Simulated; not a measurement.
# Ga: guest atoms put in

Aim: for Ga, test it as a host for H.

Program: an electronic-structure code. Level of theory: DFT PBE, scalar-relativistic, plane waves, PAW. These are calculated values, not measurements.

6 further runs of the same task are left out: 1 for a known fault of the program, 1 that didn't finish, 4 set aside as unsound or not needed.

**1. Starting point**

It takes space group I-43d (No. 220, cubic). The conventional cell has a = 6.104 Å, b = 6.104 Å, c = 6.104 Å, α = 90.00°, β = 90.00°, γ = 90.00°. Ga (site symmetry -4) has 8 Ga at 2.85 Å as nearest neighbours.

Coordinates:

```
CELL_PARAMETERS angstrom
-3.05199 3.05199 3.05199
3.05199 -3.05199 3.05199
3.05199 3.05199 -3.05199
ATOMIC_POSITIONS crystal
Ga 0.25000 0.62500 0.37500
Ga 0.37500 0.25000 0.62500
Ga 0.75000 0.87500 0.12500
Ga 0.12500 0.75000 0.87500
Ga 0.62500 0.37500 0.25000
Ga 0.87500 0.12500 0.75000
```

It is the result of an earlier relaxation at this level (volume 18.95 Å³/atom; gap on the mesh: none (metal)).

Its energy, with the smearing taken to zero, is -22697.9437 eV for the 6-atom cell on a 8×8×8 mesh; differences below count from it.

**2. Next: 6 H put on empty site 3 in one host cell**

The empty site lies 1.77 Å from the nearest host atom; the cell of 1 host cell is widened for the start only if the site is tight.

The cell holds 6 Ga, 6 H: a = 5.286 Å, b = 5.286 Å, c = 5.286 Å, α = 109.47°, β = 109.47°, γ = 109.47°.

**3. A first look at the start**

Input file input.yaml:

```yaml
crystal:
  lattice:
    - [-3.0519850374, 3.0519850374, 3.0519850374]
    - [3.0519850374, -3.0519850374, 3.0519850374]
    - [3.0519850374, 3.0519850374, -3.0519850374]
  atoms:
    - { symbol: Ga, position: [0.25, 0.625, 0.375] }
    - { symbol: Ga, position: [0.375, 0.25, 0.625] }
    - { symbol: Ga, position: [0.75, 0.875, 0.125] }
    - { symbol: Ga, position: [0.125, 0.75, 0.875] }
    - { symbol: Ga, position: [0.625, 0.375, 0.25] }
    - { symbol: Ga, position: [0.875, 0.125, 0.75] }
    - { symbol: H, position: [0.625, 0.75, 0.375] }
    - { symbol: H, position: [0.25, 0.125, 0.875] }
    - { symbol: H, position: [0.875, 0.25, 0.125] }
    - { symbol: H, position: [0.75, 0.375, 0.625] }
    - { symbol: H, position: [0.375, 0.625, 0.75] }
    - { symbol: H, position: [0.125, 0.875, 0.25] }
basis:
  ecutwfc: 420
kpoints:
  mp_grid: { grid: [4, 4, 4] }
hamiltonian:
  xc: pbe
scf:
  occupations: { method: gaussian, width: 0.1 }
output:
  forces: true
  stress: true
  eigenvalues: true
```

Run with:

```console
$ dft run input.yaml --threads 2 --pin off --max-ram 5120MiB --backend cpu --events-out ev --progress --plain --runs-dir out
```

What it wrote (excerpt; [...] marks lines left out):

```text
[...]
SCF converged after 6 iterations
Free energy (F): -22786.400409 eV
[...]
E sigma→0 (E₀):  -22786.387012 eV
Entropy (-TS):   -0.026793 eV (-2.233 meV/atom)
Fermi energy:    10.937658 eV
[...]
--- Forces (eV/Å), atoms counted from 1 ---
  atom   1  Ga    -0.00000000     0.00000000    -0.00000000
  atom   2  Ga    -0.00000000    -0.00000000     0.00000000
  atom   3  Ga    -0.00000000     0.00000000     0.00000000
  atom   4  Ga    -0.00000000    -0.00000000     0.00000000
  atom   5  Ga    -0.00000000     0.00000000     0.00000000
  atom   6  Ga    -0.00000000    -0.00000000     0.00000000
  atom   7  H      0.00000000    -0.00000000     0.00000000
  atom   8  H      0.00000000     0.00000000    -0.00000000
[...]
--- Stress (GPa, compression-positive) ---
       21.539473       0.000000       0.000000
        0.000000      21.539473      -0.000000
        0.000000      -0.000000      21.539473
  P = ⅓ Tr σ = 21.5395 GPa (215.395 kbar)
--- Band table (eV; the first three rows and the last of 8) ---
[...]
```

Wall time 1.3 s (2 threads of INTEL XEON PLATINUM 8581C at 2.10GHz (Emerald Rapids), shared host); peak memory 0.42 GiB.

Read-out: pressure 21.5 GPa, largest force 0.00 eV/Å, gap on this mesh none (metal). With stress or forces this large, a rough relaxation on a coarse mesh goes ahead of the careful one.

**4. A loose first relaxation**

Edit input.yaml of step 3 so:

```diff
@@ -30 +30,6 @@
   eigenvalues: true
+relax:
+  adjacent_minimum: "off"
+  f_tol: 0.0325
+  max_steps: 70
+  cell: { stress_tol: 0.24 }
```

Run with:

```console
$ dft run input.yaml --threads 2 --pin off --max-ram 5120MiB --backend cpu --events-out ev --progress --plain --runs-dir out
```

What it wrote (excerpt; [...] marks lines left out):

```text
Warning: RAYON_NUM_THREADS=2 ignored (pool sized by the plan → 2); use --threads N
[...]
Pseudopotentials: kind: paw
Pseudopotential: Ga, paw, valence charge 13, recommended cutoff 420 eV (normal), Ga.paw
Pseudopotential: H, paw, valence charge 1, recommended cutoff 420 eV (normal), H.paw
Functional definition: PBE
[...]
Crystal: 12 atoms, lattice volume = 113.712 Å³
[...]
relax step   5: F+E_penalty+E_count = -22788.26868535 eV  Δ(F+E_penalty+E_count) = -6.440e-2 eV  max|allowed force component| = 6.376e-17 eV/Å  Δτ_max = 0.0000 Å  P = +0.684 GPa  Ω = 146.826 Å³  stress off target by 6.84e-1 GPa  SCF on the basis re-selected at this cell (its energy is not [...]
```

**5. More of the same log: 6 H put on empty site 3 of 1 host cells, relaxed**

Output, continued:

```text
basis re-selected at this cell: Δ(F+E_penalty+E_count) = -6.440e-2 eV, ΔP = +0.474 GPa vs the last step (what re-selecting the basis moved, of the pressure what is left beyond the Pulay correction that the steps carried, after the strain that the cell walked since its last selection, with what the two solves' SCF thresholds leave and, on support functions, any second-order correction that the steps lacked; it is no measure of the basis error at this ecutwfc). The dense FFT grid was sized anew with the basis: this SCF ran on 40×40×40 points, the steps before it on 36×36×36, so part of this shift can come from that change (see relax.cell in the input reference). This SCF's stress stands 6.84e-1 GPa from its target on what of the cell is left free (relax.cell.stress_tol is 2.40e-1 GPa) and its largest allowed force component is 6.38e-17 eV/Å (relax.f_tol is 3.25e-2 eV/Å): not within both, so this SCF does not close the relaxation
Crystal: 12 atoms, lattice volume = 148.720 Å³
iter 1 solved again at ethr=5.28e-7 eV; its pass at ethr=3.10e-3 eV (dr2=4.44e-4 eV) is discarded
SCF iter   1: F=—  HF=-22788.272133 eV  |F-HF|=—  |Δ(HF+E_count)|=         —  Δρ=5.97e-4  dr2=5.61e-4  ethr=5.28e-7  ⟨swp⟩=2.0  Hψ=1815  notcnv=0
preconditioner: auto → Resta (q_TF=auto, 2.481 Å⁻¹)  ε∞=4.2  [insulator: Δε(μ)=0.325 eV  Ē_g=15.482 eV  σ=0.100 eV  W_gap=0.96  n_scr=42 (ndim 8)  ℏωp=27.9 eV  f_vac=0.000  D(μ)=1.02/eV (n_scr^D=0)  ε∞_Penn≈4.2]
SCF iter   2: F=—  HF=-22788.271966 eV  |F-HF|=—  |Δ(HF+E_count)|=   1.67e-4  Δρ=2.81e-4  dr2=1.15e-4  ethr=5.28e-7  ⟨swp⟩=3.0  Hψ=804  notcnv=0
SCF iter   3: F=—  HF=-22788.271938 eV  |F-HF|=—  |Δ(HF+E_count)|=   2.77e-5  Δρ=8.73e-5  dr2=1.11e-5  ethr=1.37e-7  ⟨swp⟩=2.0  Hψ=765  notcnv=0
SCF iter   4: F=—  HF=-22788.271932 eV  |F-HF|=—  |Δ(HF+E_count)|=   5.32e-6  Δρ=3.76e-5  dr2=1.22e-6  ethr=1.33e-8  ⟨swp⟩=2.0  Hψ=766  notcnv=0
SCF iter   5: F=-22788.271934 eV  HF=-22788.271934 eV  |F-HF|=3.22e-9  |Δ(HF+E_count)|=   1.08e-6  Δρ=3.91e-6  dr2=2.07e-8  ethr=1.39e-9  ⟨swp⟩=6.1  Hψ=1686  notcnv=0
SCF 6 converged in 5 iterations: F = -22788.271934 eV  dr2 = 2.07e-8
relax step   6: F+E_penalty+E_count = -22788.27193356 eV  Δ(F+E_penalty+E_count) = -3.248e-3 eV  max|allowed force component| = 7.226e-17 eV/Å  Δτ_max = 0.0000 Å  P = +0.099 GPa  Ω = 148.720 Å³  energy of the carried Pulay correction = -1.340e-3 eV  (5 SCF iters, dr2 threshold 1.17e-6 eV, accepted)
iter 1 solved again at ethr=1.84e-7 eV; its pass at ethr=3.10e-3 eV (dr2=1.55e-4 eV) is discarded
SCF iter   1: F=—  HF=-22788.271141 eV  |F-HF|=—  |Δ(HF+E_count)|=         —  Δρ=3.65e-4  dr2=4.27e-6  ethr=1.84e-7  ⟨swp⟩=2.1  Hψ=2406  notcnv=0
preconditioner: auto → Resta (q_TF=auto, 2.481 Å⁻¹)  ε∞=4.3  [insulator: Δε(μ)=0.321 eV  Ē_g=15.471 eV  σ=0.100 eV  W_gap=0.96  n_scr=42 (ndim 8)  ℏωp=27.9 eV  f_vac=0.000  D(μ)=1.02/eV (n_scr^D=0)  ε∞_Penn≈4.3]
SCF iter   2: F=—  HF=-22788.272650 eV  |F-HF|=—  |Δ(HF+E_count)|=   1.51e-3  Δρ=1.85e-4  dr2=1.19e-6  ethr=5.08e-9  ⟨swp⟩=2.0  Hψ=527  notcnv=0
SCF iter   3: F=—  HF=-22788.273159 eV  |F-HF|=—  |Δ(HF+E_count)|=   5.09e-4  Δρ=1.57e-5  dr2=4.03e-8  ethr=1.42e-9  ⟨swp⟩=2.0  Hψ=738  notcnv=0
SCF iter   4: F=—  HF=-22788.273162 eV  |F-HF|=—  |Δ(HF+E_count)|=   3.04e-6  Δρ=2.00e-6  dr2=2.78e-9  ethr=4.80e-11  ⟨swp⟩=2.0  Hψ=767  notcnv=0
SCF iter   5: F=-22788.273162 eV  HF=-22788.273162 eV  |F-HF|=3.71e-10  |Δ(HF+E_count)|=   2.46e-8  Δρ=5.45e-7  dr2=5.17e-10  ethr=3.29e-12  ⟨swp⟩=3.1  Hψ=1158  notcnv=0
SCF 7 converged in 5 iterations: F = -22788.273162 eV  dr2 = 5.17e-10
relax step   7: F+E_penalty+E_count = -22788.27316218 eV  Δ(F+E_penalty+E_count) = -1.229e-3 eV  max|allowed force component| = 6.928e-17 eV/Å  Δτ_max = 0.0000 Å  P = +0.092 GPa  Ω = 148.720 Å³  stress off target by 9.20e-2 GPa  SCF on the basis re-selected at this cell (its energy is not comparable with the rows above)  (5 SCF iters)
basis re-selected at this cell: Δ(F+E_penalty+E_count) = -1.229e-3 eV, ΔP = -0.007 GPa vs the last step (what re-selecting the basis moved, of the pressure what is left beyond the Pulay correction that the steps carried, after the strain that the cell walked since its last selection, with what the two solves' SCF thresholds leave and, on support functions, any second-order correction that the steps lacked; it is no measure of the basis error at this ecutwfc). This SCF's stress stands 9.20e-2 GPa from its target on what of the cell is left free (relax.cell.stress_tol is 2.40e-1 GPa) and its largest allowed force component is 6.93e-17 eV/Å (relax.f_tol is 3.25e-2 eV/Å): within both
SCF converged after 5 iterations
Free energy (F): -22788.273162 eV
Harris-Foulkes:  -22788.273162 eV  (|F-HF|=3.71e-10)
Internal energy: -22788.268071 eV  (E = F + TS)
E sigma→0 (E₀):  -22788.270617 eV
Entropy (-TS):   -0.005091 eV (-0.424 meV/atom)
Fermi energy:    7.217861 eV
--- Per-component energies (eV) ---
  E_band       = -383.586584
  E_kinetic    = 762.400815
  E_local      = -11669.284153  (includes V_loc(G=0)·N_el)
  E_nonlocal   = 2540.951681
  E_hartree    = 5416.007151
  E_xc         = -467.495754
  E_vxc        = -414.849662  (∫ρ·V_xc dr)
  E_paw        = -11914.393471  (= ΣΔE_a)
  E_vpaw       = -2434.812676  (= ΣTr[D̂ρ^β])
  E_aug_tail   = -0.007221  (compensation charges beyond the density's cutoff)
  E_ewald      = -7456.447118
  E_smearing   = -0.005091  (= −TS)
  E_closure    = -0.000000  (closes the sum)
  Σ components = -22788.273162   (vs F -22788.273162, Δ=0.00e0)
--- Forces (eV/Å), atoms counted from 1 ---
  atom   1  Ga    -0.00000000     0.00000000    -0.00000000
  atom   2  Ga    -0.00000000    -0.00000000     0.00000000
  atom   3  Ga    -0.00000000     0.00000000    -0.00000000
  atom   4  Ga    -0.00000000    -0.00000000     0.00000000
  atom   5  Ga    -0.00000000    -0.00000000    -0.00000000
  atom   6  Ga    -0.00000000     0.00000000     0.00000000
  atom   7  H     -0.00000000    -0.00000000     0.00000000
  atom   8  H     -0.00000000    -0.00000000    -0.00000000
  atom   9  H     -0.00000000    -0.00000000     0.00000000
  atom  10  H     -0.00000000     0.00000000    -0.00000000
  atom  11  H     -0.00000000    -0.00000000     0.00000000
  atom  12  H     -0.00000000     0.00000000     0.00000000
  max |Σ_I F_I| component: 5.84e-16 eV/Å
--- Stress (GPa, compression-positive) ---
        0.092007       0.000000       0.000000
        0.000000       0.092007      -0.000000
        0.000000      -0.000000       0.092007
  P = ⅓ Tr σ = 0.0920 GPa (0.920 kbar)
--- Band table (eV; the first three rows and the last of 8) ---
  k-point 0: bands = ["-7.5473", "-7.5473", "-7.4953", "-7.4768", "-7.4768", "-7.4768", "-7.4713", "-7.4713", "-7.4713", "-7.4629", "-7.4629", "-7.4629", "-7.4457", "-7.4457", "-7.4251", "-7.4251", "-7.4251", "-7.3867", "-7.3867", "-7.3867", "-7.3808", "-7.3808", "-7.3787", "-7.3787", "-7.3787", "-7.3698", "-7.3670", "-7.3364", "-7.3364", "-7.3364", "-3.8161", "1.3108", "1.3108", "1.5546", "1.5546", "1.5546", "2.8182", "2.8182", "2.8182", "5.2619", "5.2619", "5.2619", "5.8280", "8.4777", "8.4777", "10.5692", "10.5692", "10.5692", "11.7086", "13.2729", "15.2609", "15.2609", "15.2609", "15.4959"]
  k-point 1: bands = ["-7.5587", "-7.5546", "-7.5208", "-7.5143", "-7.4949", "-7.4864", "-7.4777", "-7.4692", "-7.4674", "-7.4561", "-7.4526", "-7.4446", "-7.4417", "-7.4326", "-7.4322", "-7.4091", "-7.4086", "-7.3984", "-7.3982", "-7.3951", "-7.3853", "-7.3818", "-7.3805", "-7.3769", "-7.3632", "-7.3532", "-7.3430", "-7.3343", "-7.3270", "-7.3244", "-3.4103", "-0.2732", "0.6513", "0.8006", "1.3943", "1.7070", "3.1853", "3.2910", "4.1783", "5.8674", "6.2879", "6.6964", "6.9254", "7.0194", "8.0614", "10.3856", "10.4965", "10.8117", "12.2820", "12.4012", "12.9682", "13.2950", "13.8199", "14.0615"]
  k-point 2: bands = ["-7.5608", "-7.5608", "-7.5383", "-7.5383", "-7.4995", "-7.4995", "-7.4765", "-7.4765", "-7.4631", "-7.4631", "-7.4561", "-7.4561", "-7.4270", "-7.4270", "-7.4234", "-7.4234", "-7.4051", "-7.4051", "-7.3936", "-7.3936", "-7.3781", "-7.3781", "-7.3591", "-7.3591", "-7.3462", "-7.3462", "-7.3344", "-7.3344", "-7.3252", "-7.3252", "-2.1982", "-2.1982", "0.3830", "0.3830", "1.3934", "1.3934", "3.9106", "3.9106", "5.0911", "5.0911", "7.5215", "7.5215", "8.1072", "8.1072", "8.9496", "8.9496", "9.9747", "9.9747", "11.4860", "11.4860", "12.0091", "12.0091", "12.9060", "12.9060"]
  k-point 7: bands = ["-7.5520", "-7.5520", "-7.5520", "-7.5520", "-7.5520", "-7.5520", "-7.4775", "-7.4775", "-7.4569", "-7.4569", "-7.4569", "-7.4569", "-7.4569", "-7.4569", "-7.3781", "-7.3781", "-7.3781", "-7.3781", "-7.3781", "-7.3781", "-7.3760", "-7.3760", "-7.3760", "-7.3760", "-7.3289", "-7.3289", "-7.3289", "-7.3289", "-7.3289", "-7.3289", "-0.6364", "-0.6364", "-0.6364", "-0.6364", "-0.6364", "-0.6364", "5.9171", "5.9171", "5.9171", "5.9171", "5.9171", "5.9171", "8.0157", "8.0157", "12.2159", "12.2159", "12.2159", "12.2159", "12.2159", "12.2159", "12.3547", "12.3547", "12.3547", "12.3547"]
--- Relaxed structure (5 steps of the walk, 5 accepted, 2 SCFs on fresh bases) ---
  F+E_penalty+E_count = -22788.27316218 eV   max|allowed force component| = 6.928e-17 eV/Å   (the final SCF, on the basis selected at the relaxed cell)
  cell:  # Å, volume = 148.7204 Å³
    - [-3.337619340928372, 3.337619340928372, 3.337619340928372]
    - [3.337619340928372, -3.337619340928372, 3.337619340928372]
    - [3.337619340928372, 3.337619340928372, -3.337619340928372]
  atoms:
    - { symbol: Ga, position: [0.24999999999999994, 0.625, 0.375] }
    - { symbol: Ga, position: [0.375, 0.24999999999999994, 0.625] }
    - { symbol: Ga, position: [0.75, 0.8749999999999999, 0.12499999999999997] }
    - { symbol: Ga, position: [0.125, 0.7500000000000001, 0.8749999999999999] }
    - { symbol: Ga, position: [0.625, 0.375, 0.24999999999999997] }
    - { symbol: Ga, position: [0.875, 0.12500000000000006, 0.7500000000000001] }
    - { symbol: H, position: [0.6249999999999999, 0.75, 0.375] }
    - { symbol: H, position: [0.25, 0.12499999999999994, 0.8749999999999998] }
    - { symbol: H, position: [0.8749999999999999, 0.24999999999999992, 0.12500000000000003] }
    - { symbol: H, position: [0.75, 0.375, 0.6249999999999999] }
    - { symbol: H, position: [0.375, 0.6249999999999999, 0.75] }
    - { symbol: H, position: [0.12500000000000006, 0.8749999999999999, 0.24999999999999994] }
```

Wall time 11 s (2 threads of INTEL XEON PLATINUM 8581C at 2.10GHz (Emerald Rapids), shared host); peak memory 0.47 GiB.

Relaxation path:

```csv
step,energy from step 1 (eV/cell),largest force component (eV/Å),pressure (GPa),volume (Å³)
1,0.0000,0.0000,21.54,113.71
2,-1.4728,0.0000,7.46,131.17
3,-1.7827,0.0000,1.79,142.74
4,-1.8039,0.0000,0.21,146.83
5,-1.8683,0.0000,0.68,146.83
6,-1.8715,0.0000,0.10,148.72
7,-1.8728,0.0000,0.09,148.72
```

Step 1 is the start. Steps 5, 7 repeat the geometry before on a plane-wave basis chosen anew for that cell, so the energy can jump there without any move; the table keeps such jumps.

| input's cell | before | after | change |
| --- | --- | --- | --- |
| a (Å) | 5.286 | 5.781 | +9.4 % |
| b (Å) | 5.286 | 5.781 | +9.4 % |
| c (Å) | 5.286 | 5.781 | +9.4 % |
| volume (Å³/atom) | 9.48 | 12.39 | +30.8 % |

(Part 1 of 4 ends here.)
